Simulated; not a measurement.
**TaGe2: a trial structure relaxed**

Where does this trial cell of TaGe2 go when cell and atoms are let free?

Computed with an electronic-structure code (DFT PBE, scalar-relativistic, plane waves, PAW, unless a step's input says otherwise).

### 1 Starting point

Symmetry: P6/mmm, No. 191, hexagonal system. Conventional cell: a = 3.637 Å, b = 3.637 Å, c = 4.161 Å, α = 90.00°, β = 90.00°, γ = 120.00°. Ta (site symmetry 6/mmm) is surrounded by 12 Ge at 2.96 Å. Ge (site symmetry -6m2) is surrounded by 3 Ge at 2.10 Å.

As a file:

```
CELL_PARAMETERS angstrom
3.63688 0.00000 0.00000
-1.81844 3.14963 0.00000
0.00000 0.00000 4.16130
ATOMIC_POSITIONS crystal
Ta 0.00000 0.00000 0.00000
Ge 0.66667 0.33333 0.50000
Ge 0.33333 0.66667 0.50000
```

A structure generator made this guess: species swapped into a database cell of LuB2 (P6/mmm, No. 191), with Ta on the Lu sites and Ge on the B sites. Lengths come from tabulated atomic sizes and are only a guess.

### 2 The guess as it stands, on a coarse mesh

Contents of input.yaml:

```yaml
crystal:
  lattice:
    - [3.6368811, 0.0, 0.0]
    - [-1.81844055, 3.14963142, 0.0]
    - [0.0, 0.0, 4.1612967]
  atoms:
    - { symbol: Ta, position: [0.0, 0.0, 0.0] }
    - { symbol: Ge, position: [0.66666667, 0.33333333, 0.5] }
    - { symbol: Ge, position: [0.33333333, 0.66666667, 0.5] }
basis:
  ecutwfc: 420
kpoints:
  mp_grid: { grid: [6, 6, 4] }
hamiltonian:
  xc: pbe
scf:
  occupations: { method: gaussian, width: 0.1 }
  lower_state_search: "off"
output:
  forces: true
  stress: true
  eigenvalues: true
```

Run with:

```console
dft run input.yaml --threads 1 --pin off --max-ram 2560MiB --backend cpu --events-out ev --progress --plain --runs-dir out
```

The program printed (excerpt; [...] marks lines left out):

```text
Warning: RAYON_NUM_THREADS=1 ignored (pool sized by the plan → 1); use --threads N
[...]
Pseudopotentials: kind: paw
Pseudopotential: Ta, paw, valence charge 13, recommended cutoff 420 eV (normal), Ta.paw
Pseudopotential: Ge, paw, valence charge 14, recommended cutoff 420 eV (normal), Ge.paw
Functional definition: PBE
[...]
Crystal: 3 atoms, lattice volume = 47.667 Å³
Basis set: ecut = 420 eV, 937 PW (Γ), exchange–correlation on 50×50×60 points (8 copies of the dense FFT grid, shifted against one another)
Bands: 25, of which v1, the nominal top of the filled ones, is band 21 counted from 1 (20 counted from 0)
Symmetry: 24 space group operations
Space group: P6/mmm (ITA 191), of the structure as read, at distance tolerance 3.6e-5 Å
[...]
SCF iter   7: F=-18516.986594 eV  HF=-18516.986594 eV  |F-HF|=5.97e-10  |Δ(HF+E_count)|=   9.54e-9  Δρ=3.86e-6  dr2=5.74e-9  ethr=2.44e-10  ⟨swp⟩=4.4  Hψ=1653  notcnv=0
[...]
SCF converged after 7 iterations
Free energy (F): -18516.986594 eV
[...]
E sigma→0 (E₀):  -18516.979504 eV
Entropy (-TS):   -0.014179 eV (-4.726 meV/atom)
Fermi energy:    17.479996 eV
[...]
--- Forces (eV/Å), atoms counted from 1 ---
  atom   1  Ta    -0.00000000     0.00000000     0.00000000
  atom   2  Ge    -0.00000000     0.00000000     0.00000000
  atom   3  Ge     0.00000000    -0.00000000    -0.00000000
[...]
--- Stress (GPa, compression-positive) ---
       51.275712       0.000000      -0.000000
       -0.000000      51.275712      -0.000000
       -0.000000      -0.000000       0.314510
  P = ⅓ Tr σ = 34.2886 GPa (342.886 kbar)
--- Band table (eV; the first three rows and the last of 21) ---
[... band rows left out ...]
[...]
```

Wall time 0.59 s (1 thread of AMD EPYC 9R45 (Zen 5), shared host); peak memory 0.35 GiB.

Read-out: pressure 34.3 GPa, largest force 0.00 eV/Å, gap on this mesh none (metal). A cheap, loose relaxation comes first.

### 3 Rough relaxation on the coarse mesh

Changes to input.yaml since step 2:

```diff
@@ -22 +22,6 @@
   eigenvalues: true
+relax:
+  adjacent_minimum: "off"
+  f_tol: 0.04
+  max_steps: 70
+  cell: { stress_tol: 0.4 }
```

Run with:

```console
dft run input.yaml --threads 1 --pin off --max-ram 2560MiB --backend cpu --events-out ev --progress --plain --runs-dir out
```

The program printed:

```text
Warning: RAYON_NUM_THREADS=1 ignored (pool sized by the plan → 1); use --threads N
Engine: dft, x86_64-unknown-linux-gnu
[... 4 set-up lines as earlier in the session ...]
  parameter kappa = 0.804
  parameter beta = 0.06672455060314922
  exchange = pbe_x(kappa = kappa, mu = beta*pi^2/3)
  correlation = pbe_c(beta = beta)
Crystal: 3 atoms, lattice volume = 47.667 Å³
Basis set: ecut = 420 eV, 937 PW (Γ), exchange–correlation on 50×50×60 points (8 copies of the dense FFT grid, shifted against one another)
Bands: 25, of which v1, the nominal top of the filled ones, is band 21 counted from 1 (20 counted from 0)
[... 2 set-up lines as earlier in the session ...]
k-points: 21 of 144
Non-local potential: Ta, projectors of the file, l = 0: 3, l = 1: 2, l = 2: 2, l = 3: 1
Non-local potential: Ge, projectors of the file, l = 0: 2, l = 1: 2, l = 2: 3, l = 3: 1
PAW form: soft (Blöchl's): semilocal exchange-correlation on the pseudo side does not see the compensation charge
PAW one-centre angular grid: Ta, 590 points (default); XC on 64 Gauss nodes
PAW one-centre angular grid: Ge, 590 points (default); XC on 64 Gauss nodes
Initial density: superposition of atomic densities (neutral atoms: chi_scale 0, normalization atom), corrected by the library's trained network
Initial wavefunctions: pseudopotential atomic-orbital guess
Functional: x = pbe(κ = 0.804, μ = 0.2195149727645171), c = pbe(β = 0.06672455060314922)
SCF iter   1: F=—  HF=-18516.985924 eV  |F-HF|=—  |Δ(HF+E_count)|=         —  Δρ=7.83e-3  dr2=1.08e-2  ethr=1.77e-3  ⟨swp⟩=5.6  Hψ=2425  notcnv=0
preconditioner: auto → Kerker (q_TF=auto, 2.661 Å⁻¹)  [metal: Δε(μ)=0.055 eV  Ē_g=19.926 eV  σ=0.100 eV  W_gap=0.29  n_scr=20 (ndim 8)  ℏωp=30.9 eV  f_vac=0.000  D(μ)=2.77/eV (n_scr^D=22)]
SCF iter   2: F=—  HF=-18516.986305 eV  |F-HF|=—  |Δ(HF+E_count)|=   3.81e-4  Δρ=4.59e-3  dr2=4.07e-3  ethr=2.63e-5  ⟨swp⟩=1.0  Hψ=693  notcnv=0
SCF iter   3: F=—  HF=-18516.986556 eV  |F-HF|=—  |Δ(HF+E_count)|=   2.51e-4  Δρ=4.15e-4  dr2=7.33e-5  ethr=9.93e-6  ⟨swp⟩=2.0  Hψ=553  notcnv=0
SCF iter   4: F=—  HF=-18516.986596 eV  |F-HF|=—  |Δ(HF+E_count)|=   3.98e-5  Δρ=2.27e-4  dr2=1.63e-5  ethr=1.79e-7  ⟨swp⟩=2.0  Hψ=865  notcnv=0
SCF iter   5: F=—  HF=-18516.986594 eV  |F-HF|=—  |Δ(HF+E_count)|=   1.58e-6  Δρ=7.55e-5  dr2=2.29e-6  ethr=3.98e-8  ⟨swp⟩=2.0  Hψ=735  notcnv=0
SCF iter   6: F=—  HF=-18516.986594 eV  |F-HF|=—  |Δ(HF+E_count)|=   1.80e-7  Δρ=1.93e-5  dr2=1.54e-7  ethr=5.59e-9  ⟨swp⟩=2.9  Hψ=883  notcnv=0
SCF iter   7: F=-18516.986594 eV  HF=-18516.986594 eV  |F-HF|=5.89e-10  |Δ(HF+E_count)|=   9.59e-9  Δρ=3.87e-6  dr2=5.77e-9  ethr=2.44e-10  ⟨swp⟩=4.4  Hψ=1653  notcnv=0
SCF 1 converged in 7 iterations: F = -18516.986594 eV  dr2 = 5.77e-9
relax step   1: F+E_penalty+E_count = -18516.98659378 eV  Δ(F+E_penalty+E_count) = +0.000e0 eV  max|allowed force component| = 3.836e-17 eV/Å  Δτ_max = 0.0000 Å  P = +34.289 GPa  Ω = 47.667 Å³  (7 SCF iters, dr2 threshold 1.00e-7 eV, accepted)
Crystal: 3 atoms, lattice volume = 52.300 Å³
Basis set: ecut = 420 eV, 1009 PW (Γ), exchange–correlation on 50×50×60 points (8 copies of the dense FFT grid, shifted against one another)
Initial density: handed on by an earlier stage of this run
Initial wavefunctions: those handed on with the density
iter 1 solved again at ethr=2.70e-4 eV; its pass at ethr=3.10e-3 eV (dr2=1.11e-1 eV) is discarded
SCF iter   1: F=—  HF=-18518.155409 eV  |F-HF|=—  |Δ(HF+E_count)|=         —  Δρ=1.46e-2  dr2=1.10e-1  ethr=2.70e-4  ⟨swp⟩=1.0  Hψ=3039  notcnv=0
preconditioner: auto → Kerker (q_TF=auto, 2.620 Å⁻¹)  [metal: Δε(μ)=0.029 eV  Ē_g=19.585 eV  σ=0.100 eV  W_gap=0.16  n_scr=20 (ndim 8)  ℏωp=29.5 eV  f_vac=0.000  D(μ)=6.44/eV (n_scr^D=84)]
SCF iter   2: F=—  HF=-18518.142903 eV  |F-HF|=—  |Δ(HF+E_count)|=   1.25e-2  Δρ=6.76e-3  dr2=1.34e-2  ethr=2.68e-4  ⟨swp⟩=1.9  Hψ=596  notcnv=0
SCF iter   3: F=—  HF=-18518.143031 eV  |F-HF|=—  |Δ(HF+E_count)|=   1.28e-4  Δρ=2.26e-3  dr2=1.65e-3  ethr=3.27e-5  ⟨swp⟩=2.6  Hψ=880  notcnv=0
SCF iter   4: F=—  HF=-18518.143051 eV  |F-HF|=—  |Δ(HF+E_count)|=   2.07e-5  Δρ=7.00e-4  dr2=1.40e-4  ethr=4.02e-6  ⟨swp⟩=2.0  Hψ=863  notcnv=0
SCF iter   5: F=—  HF=-18518.143097 eV  |F-HF|=—  |Δ(HF+E_count)|=   4.62e-5  Δρ=1.74e-4  dr2=1.28e-5  ethr=3.41e-7  ⟨swp⟩=2.0  Hψ=815  notcnv=0
SCF iter   6: F=—  HF=-18518.143102 eV  |F-HF|=—  |Δ(HF+E_count)|=   4.09e-6  Δρ=4.32e-5  dr2=9.98e-7  ethr=3.12e-8  ⟨swp⟩=2.0  Hψ=612  notcnv=0
SCF iter   7: F=-18518.143102 eV  HF=-18518.143102 eV  |F-HF|=1.92e-8  |Δ(HF+E_count)|=   9.80e-8  Δρ=8.48e-6  dr2=5.19e-8  ethr=7.32e-10  ⟨swp⟩=5.0  Hψ=2069  notcnv=0
SCF 2 converged in 7 iterations: F = -18518.143102 eV  dr2 = 5.19e-8
relax step   2: F+E_penalty+E_count = -18518.14310165 eV  Δ(F+E_penalty+E_count) = -1.157e0 eV  max|allowed force component| = 1.561e-17 eV/Å  Δτ_max = 0.0000 Å  P = +14.339 GPa  Ω = 52.300 Å³  energy of the carried Pulay correction = -1.820e-3 eV  (7 SCF iters, dr2 threshold 3.00e-7 eV, accepted)
Crystal: 3 atoms, lattice volume = 54.300 Å³
Basis set: ecut = 420 eV, 1081 PW (Γ), exchange–correlation on 50×50×60 points (8 copies of the dense FFT grid, shifted against one another)
iter 1 solved again at ethr=1.43e-4 eV; its pass at ethr=3.10e-3 eV (dr2=5.86e-2 eV) is discarded
SCF iter   1: F=—  HF=-18519.080744 eV  |F-HF|=—  |Δ(HF+E_count)|=         —  Δρ=9.88e-3  dr2=5.77e-2  ethr=1.43e-4  ⟨swp⟩=1.0  Hψ=3075  notcnv=0
preconditioner: auto → Kerker (q_TF=auto, 2.603 Å⁻¹)  [metal: Δε(μ)=0.080 eV  Ē_g=19.033 eV  σ=0.100 eV  W_gap=0.43  n_scr=20 (ndim 8)  ℏωp=28.9 eV  f_vac=0.000  D(μ)=3.03/eV (n_scr^D=26)]
SCF iter   2: F=—  HF=-18519.074369 eV  |F-HF|=—  |Δ(HF+E_count)|=   6.38e-3  Δρ=5.62e-3  dr2=1.37e-2  ethr=1.41e-4  ⟨swp⟩=1.8  Hψ=564  notcnv=0
SCF iter   3: F=—  HF=-18519.073583 eV  |F-HF|=—  |Δ(HF+E_count)|=   7.86e-4  Δρ=1.67e-3  dr2=1.72e-3  ethr=3.35e-5  ⟨swp⟩=2.5  Hψ=884  notcnv=0
SCF iter   4: F=—  HF=-18519.073295 eV  |F-HF|=—  |Δ(HF+E_count)|=   2.88e-4  Δρ=5.66e-4  dr2=2.15e-4  ethr=4.20e-6  ⟨swp⟩=2.0  Hψ=868  notcnv=0
SCF iter   5: F=—  HF=-18519.073147 eV  |F-HF|=—  |Δ(HF+E_count)|=   1.49e-4  Δρ=2.38e-4  dr2=3.43e-5  ethr=5.26e-7  ⟨swp⟩=2.0  Hψ=863  notcnv=0
SCF iter   6: F=—  HF=-18519.073142 eV  |F-HF|=—  |Δ(HF+E_count)|=   4.72e-6  Δρ=3.90e-5  dr2=6.64e-7  ethr=8.36e-8  ⟨swp⟩=2.0  Hψ=661  notcnv=0
SCF iter   7: F=-18519.073142 eV  HF=-18519.073142 eV  |F-HF|=6.82e-9  |Δ(HF+E_count)|=   1.67e-7  Δρ=6.09e-6  dr2=1.61e-8  ethr=7.32e-10  ⟨swp⟩=5.1  Hψ=2279  notcnv=0
SCF 3 converged in 7 iterations: F = -18519.073142 eV  dr2 = 1.61e-8
relax step   3: F+E_penalty+E_count = -18519.07314238 eV  Δ(F+E_penalty+E_count) = -9.300e-1 eV  max|allowed force component| = 2.159e-16 eV/Å  Δτ_max = 0.0000 Å  P = +4.450 GPa  Ω = 54.300 Å³  energy of the carried Pulay correction = -2.578e-3 eV  (7 SCF iters, dr2 threshold 3.00e-7 eV, accepted)
[... from here on, the SCF cycles and remarks between the steps are left out ...]
relax step   4: F+E_penalty+E_count = -18519.58138471 eV  Δ(F+E_penalty+E_count) = -5.082e-1 eV  max|allowed force component| = 2.344e-16 eV/Å  Δτ_max = 0.0000 Å  P = +2.142 GPa  Ω = 54.162 Å³  energy of the carried Pulay correction = -2.552e-3 eV  (6 SCF iters, dr2 threshold 3.00e-7 eV, accepted)
relax step   5: F+E_penalty+E_count = -18519.95333363 eV  Δ(F+E_penalty+E_count) = -3.719e-1 eV  max|allowed force component| = 3.721e-16 eV/Å  Δτ_max = 0.0000 Å  P = +1.451 GPa  Ω = 53.433 Å³  energy of the carried Pulay correction = -2.310e-3 eV  (6 SCF iters, dr2 threshold 3.00e-7 eV, accepted)
relax step   6: F+E_penalty+E_count = -18520.23315085 eV  Δ(F+E_penalty+E_count) = -2.798e-1 eV  max|allowed force component| = 7.401e-16 eV/Å  Δτ_max = 0.0000 Å  P = +0.895 GPa  Ω = 52.418 Å³  energy of the carried Pulay correction = -1.958e-3 eV  (6 SCF iters, dr2 threshold 3.00e-7 eV, accepted)
relax step   7: F+E_penalty+E_count = -18520.45657378 eV  Δ(F+E_penalty+E_count) = -2.234e-1 eV  max|allowed force component| = 2.405e-16 eV/Å  Δτ_max = 0.0000 Å  P = +1.287 GPa  Ω = 51.035 Å³  energy of the carried Pulay correction = -1.457e-3 eV  (7 SCF iters, dr2 threshold 3.00e-7 eV, accepted)
relax step   8: F+E_penalty+E_count = -18520.90509914 eV  Δ(F+E_penalty+E_count) = -4.485e-1 eV  max|allowed force component| = 2.282e-16 eV/Å  Δτ_max = 0.0000 Å  P = +0.990 GPa  Ω = 49.439 Å³  energy of the carried Pulay correction = -8.579e-4 eV  (6 SCF iters, dr2 threshold 3.00e-7 eV, accepted)
relax step   9: F+E_penalty+E_count = -18521.01716120 eV  Δ(F+E_penalty+E_count) = -1.121e-1 eV  max|allowed force component| = 3.084e-16 eV/Å  Δτ_max = 0.0000 Å  P = +4.832 GPa  Ω = 47.523 Å³  energy of the carried Pulay correction = -1.061e-4 eV  (6 SCF iters, dr2 threshold 3.00e-7 eV, accepted)
relax step  10: F+E_penalty+E_count = -18521.04472623 eV  Δ(F+E_penalty+E_count) = -2.757e-2 eV  max|allowed force component| = 1.249e-16 eV/Å  Δτ_max = 0.0000 Å  P = +0.474 GPa  Ω = 48.806 Å³  energy of the carried Pulay correction = -6.207e-4 eV  (6 SCF iters, dr2 threshold 3.00e-7 eV, accepted)
relax step  11: F+E_penalty+E_count = -18521.04679955 eV  Δ(F+E_penalty+E_count) = -2.073e-3 eV  max|allowed force component| = 2.220e-16 eV/Å  Δτ_max = 0.0000 Å  P = -0.500 GPa  Ω = 48.962 Å³  energy of the carried Pulay correction = -6.852e-4 eV  (6 SCF iters, dr2 threshold 3.00e-7 eV, accepted)
relax step  12: F+E_penalty+E_count = -18521.04707762 eV  Δ(F+E_penalty+E_count) = -2.781e-4 eV  max|allowed force component| = 1.804e-16 eV/Å  Δτ_max = 0.0000 Å  P = -0.019 GPa  Ω = 48.846 Å³  energy of the carried Pulay correction = -6.387e-4 eV  (6 SCF iters, dr2 threshold 3.00e-7 eV, accepted)
relax step  13: F+E_penalty+E_count = -18521.26100508 eV  Δ(F+E_penalty+E_count) = -2.139e-1 eV  max|allowed force component| = 1.850e-16 eV/Å  Δτ_max = 0.0000 Å  P = +5.577 GPa  Ω = 48.846 Å³  stress off target by 8.24e0 GPa  SCF on the basis re-selected at this cell (its energy is not comparable with the rows above)  (7 SCF iters)
relax step  14: F+E_penalty+E_count = -18521.30808679 eV  Δ(F+E_penalty+E_count) = -4.708e-2 eV  max|allowed force component| = 2.899e-16 eV/Å  Δτ_max = 0.0000 Å  P = +1.887 GPa  Ω = 50.118 Å³  energy of the carried Pulay correction = -4.731e-4 eV  (6 SCF iters, dr2 threshold 3.00e-7 eV, accepted)
relax step  15: F+E_penalty+E_count = -18521.31734809 eV  Δ(F+E_penalty+E_count) = -9.261e-3 eV  max|allowed force component| = 2.961e-16 eV/Å  Δτ_max = 0.0000 Å  P = -0.564 GPa  Ω = 51.121 Å³  energy of the carried Pulay correction = -9.310e-4 eV  (6 SCF iters, dr2 threshold 3.00e-7 eV, accepted)
relax step  16: F+E_penalty+E_count = -18521.31824068 eV  Δ(F+E_penalty+E_count) = -8.926e-4 eV  max|allowed force component| = 3.084e-16 eV/Å  Δτ_max = 0.0000 Å  P = -0.119 GPa  Ω = 50.957 Å³  energy of the carried Pulay correction = -8.509e-4 eV  (6 SCF iters, dr2 threshold 3.00e-7 eV, accepted)
iter 1 solved again at ethr=6.47e-8 eV; its pass at ethr=3.10e-3 eV (dr2=2.65e-5 eV) is discarded
SCF iter   1: F=—  HF=-18521.316802 eV  |F-HF|=—  |Δ(HF+E_count)|=         —  Δρ=1.32e-3  dr2=1.90e-5  ethr=6.47e-8  ⟨swp⟩=2.8  Hψ=3341  notcnv=0
preconditioner: auto → none  [insulator: Δε(μ)=0.105 eV  Ē_g=19.198 eV  σ=0.100 eV  W_gap=0.54  n_scr=8 (ndim 8)  ℏωp=29.9 eV  f_vac=0.000  D(μ)=2.77/eV (n_scr^D=26)  ε∞_Penn≈3.4]
SCF iter   2: F=—  HF=-18521.318478 eV  |F-HF|=—  |Δ(HF+E_count)|=   1.68e-3  Δρ=6.60e-4  dr2=4.77e-6  ethr=4.63e-8  ⟨swp⟩=1.0  Hψ=525  notcnv=0
SCF iter   3: F=—  HF=-18521.319008 eV  |F-HF|=—  |Δ(HF+E_count)|=   5.31e-4  Δρ=1.55e-5  dr2=1.65e-7  ethr=1.16e-8  ⟨swp⟩=1.0  Hψ=525  notcnv=0
SCF iter   4: F=—  HF=-18521.319009 eV  |F-HF|=—  |Δ(HF+E_count)|=   2.95e-7  Δρ=1.42e-6  dr2=6.22e-10  ethr=4.02e-10  ⟨swp⟩=2.0  Hψ=865  notcnv=0
iter 5 did not close the SCF: its close was put off for the readings that it lacked (scf_convergence_deferred on its scf_iter line)
SCF iter   5: F=-18521.319009 eV  HF=-18521.319009 eV  |F-HF|=1.82e-11  |Δ(HF+E_count)|=  5.20e-10  Δρ=3.78e-7  dr2=4.76e-11  ethr=1.52e-12  ⟨swp⟩=2.0  Hψ=960  notcnv=0
SCF iter   6: F=-18521.319009 eV  HF=-18521.319009 eV  |F-HF|=0.00e0  |Δ(HF+E_count)|=  3.64e-12  Δρ=1.09e-7  dr2=5.33e-12  ethr=1.00e-12  ⟨swp⟩=2.0  Hψ=1549  notcnv=0
SCF 17 converged in 6 iterations: F = -18521.319009 eV  dr2 = 5.33e-12
relax step  17: F+E_penalty+E_count = -18521.31900879 eV  Δ(F+E_penalty+E_count) = -7.681e-4 eV  max|allowed force component| = 3.639e-16 eV/Å  Δτ_max = 0.0000 Å  P = -0.135 GPa  Ω = 50.957 Å³  stress off target by 2.41e-1 GPa  SCF on the basis re-selected at this cell (its energy is not comparable with the rows above)  (6 SCF iters)
basis re-selected at this cell: Δ(F+E_penalty+E_count) = -7.681e-4 eV, ΔP = -0.016 GPa vs the last step (what re-selecting the basis moved, of the pressure what is left beyond the Pulay correction that the steps carried, after the strain that the cell walked since its last selection, with what the two solves' SCF thresholds leave and, on support functions, any second-order correction that the steps lacked; it is no measure of the basis error at this ecutwfc). This SCF's stress stands 2.41e-1 GPa from its target on what of the cell is left free (relax.cell.stress_tol is 4.00e-1 GPa) and its largest allowed force component is 3.64e-16 eV/Å (relax.f_tol is 4.00e-2 eV/Å): within both
SCF converged after 6 iterations
Free energy (F): -18521.319009 eV
Harris-Foulkes:  -18521.319009 eV  (|F-HF|=0.00e0)
Internal energy: -18521.305160 eV  (E = F + TS)
E sigma→0 (E₀):  -18521.312085 eV
Entropy (-TS):   -0.013848 eV (-4.616 meV/atom)
Fermi energy:    15.616158 eV
--- Per-component energies (eV) ---
  E_band       = -264.337104
  E_kinetic    = 589.737492
  E_local      = -4623.791183  (includes V_loc(G=0)·N_el)
  E_nonlocal   = 850.274816
  E_hartree    = 1994.928196
  E_xc         = -370.523659
  E_vxc        = -334.607711  (∫ρ·V_xc dr)
  E_paw        = -12434.841902  (= ΣΔE_a)
  E_vpaw       = -735.807621  (= ΣTr[D̂ρ^β])
  E_aug_tail   = 0.000781  (compensation charges beyond the density's cutoff)
  E_ewald      = -4527.089702
  E_smearing   = -0.013848  (= −TS)
  E_closure    = 0.000000  (closes the sum)
  Σ components = -18521.319009   (vs F -18521.319009, Δ=0.00e0)
--- Forces (eV/Å), atoms counted from 1 ---
  atom   1  Ta    -0.00000000     0.00000000     0.00000000
  atom   2  Ge    -0.00000000    -0.00000000    -0.00000000
  atom   3  Ge     0.00000000     0.00000000     0.00000000
  max |Σ_I F_I| component: 3.70e-17 eV/Å
--- Stress (GPa, compression-positive) ---
       -0.082639      -0.000000      -0.000000
        0.000000      -0.082639      -0.000000
       -0.000000      -0.000000      -0.240588
  P = ⅓ Tr σ = -0.1353 GPa (-1.353 kbar)
--- Band table (eV; the first three rows and the last of 21) ---
  k-point 0: bands = ["-52.7194", "-19.2779", "-19.2779", "-18.6465", "-9.3452", "-9.2502", "-9.2204", "-9.2204", "-9.1843", "-9.1843", "-9.1501", "-9.1501", "-9.1328", "-9.1328", "2.1801", "9.2427", "10.3476", "10.3476", "12.2100", "14.9859", "14.9859", "18.7721", "18.7721", "19.5625", "19.8243"]
  k-point 1: bands = ["-52.6813", "-19.2145", "-19.2145", "-19.2011", "-9.2605", "-9.2256", "-9.2256", "-9.2144", "-9.2144", "-9.1611", "-9.1611", "-9.1564", "-9.1486", "-9.1486", "3.4468", "10.4104", "11.5333", "11.5333", "13.1634", "13.6317", "13.6317", "16.3361", "18.6963", "18.6963", "19.8229"]
  k-point 2: bands = ["-52.6430", "-19.7168", "-19.1500", "-19.1500", "-9.2631", "-9.2631", "-9.2118", "-9.2118", "-9.1887", "-9.1887", "-9.1765", "-9.1479", "-9.1479", "-9.0623", "6.1986", "8.6097", "12.4962", "12.4962", "13.4864", "14.4920", "14.4920", "14.6781", "15.1972", "15.1972", "21.0724"]
  k-point 20: bands = ["-52.6430", "-19.7147", "-19.1543", "-19.1543", "-9.2773", "-9.2740", "-9.2250", "-9.2250", "-9.2132", "-9.2132", "-9.1811", "-9.0843", "-9.0843", "-9.0740", "7.6125", "7.6125", "11.0894", "11.0894", "12.3746", "14.7714", "15.1493", "15.1493", "17.2587", "17.2587", "21.1821"]
--- Relaxed structure (15 steps of the walk, 15 accepted, 2 SCFs on fresh bases) ---
  F+E_penalty+E_count = -18521.31900879 eV   max|allowed force component| = 3.639e-16 eV/Å   (the final SCF, on the basis selected at the relaxed cell)
  cell:  # Å, volume = 50.9575 Å³
    - [4.6147246275492035, 1.4230978666315155e-32, 1.403779796043757e-32]
    - [-2.3073623137746018, 3.996468758927292, 6.768733650869942e-34]
    - [1.900910979671451e-32, 1.3262169625614774e-33, 2.763030843557492]
  atoms:
    - { symbol: Ta, position: [-1.3946094918991115e-34, 8.588291751829849e-35, -1.2775751167463985e-35] }
    - { symbol: Ge, position: [0.6666666666666666, 0.3333333333333334, 0.5] }
    - { symbol: Ge, position: [0.3333333333333334, 0.6666666666666669, 0.5] }
```

Run time: 11 s. Hardware: 1 thread of AMD EPYC 9R45 (Zen 5), shared host; peak memory 0.38 GiB.

Step by step:

```
step  E - E(step 1) (eV/cell)  largest force component (eV/Å)  pressure (GPa)  volume (Å³)
   1                   0.0000                          0.0000           34.29        47.67
   2                  -1.1565                          0.0000           14.34        52.30
   3                  -2.0865                          0.0000            4.45        54.30
   4                  -2.5948                          0.0000            2.14        54.16
   5                  -2.9667                          0.0000            1.45        53.43
   6                  -3.2466                          0.0000            0.90        52.42
   7                  -3.4700                          0.0000            1.29        51.04
   8                  -3.9185                          0.0000            0.99        49.44
   9                  -4.0306                          0.0000            4.83        47.52
  10                  -4.0581                          0.0000            0.47        48.81
  11                  -4.0602                          0.0000           -0.50        48.96
  12                  -4.0605                          0.0000           -0.02        48.85
  13                  -4.2744                          0.0000            5.58        48.85
  14                  -4.3215                          0.0000            1.89        50.12
  15                  -4.3308                          0.0000           -0.56        51.12
  16                  -4.3316                          0.0000           -0.12        50.96
  17                  -4.3324                          0.0000           -0.14        50.96
```

Step 1 is the start. Steps 13, 17 each repeat the geometry before them on a plane-wave basis chosen anew, so the energy can jump there without any move.

|  | before | after | change |
| --- | --- | --- | --- |
| a (Å) | 3.637 | 4.615 | +26.9 % |
| b (Å) | 3.637 | 4.615 | +26.9 % |
| c (Å) | 4.161 | 2.763 | -33.6 % |
| volume (Å³/atom) | 15.89 | 16.99 | +6.9 % |
| shortest distance (Å) | 2.100 | 2.664 | +26.9 % |
| space group (0.01 Å) | P6/mmm | P6/mmm | same |

Forces and stress were held to the start's 24 operations: a distortion of lower symmetry was not tested.

(Continued in part 2 of 3.)
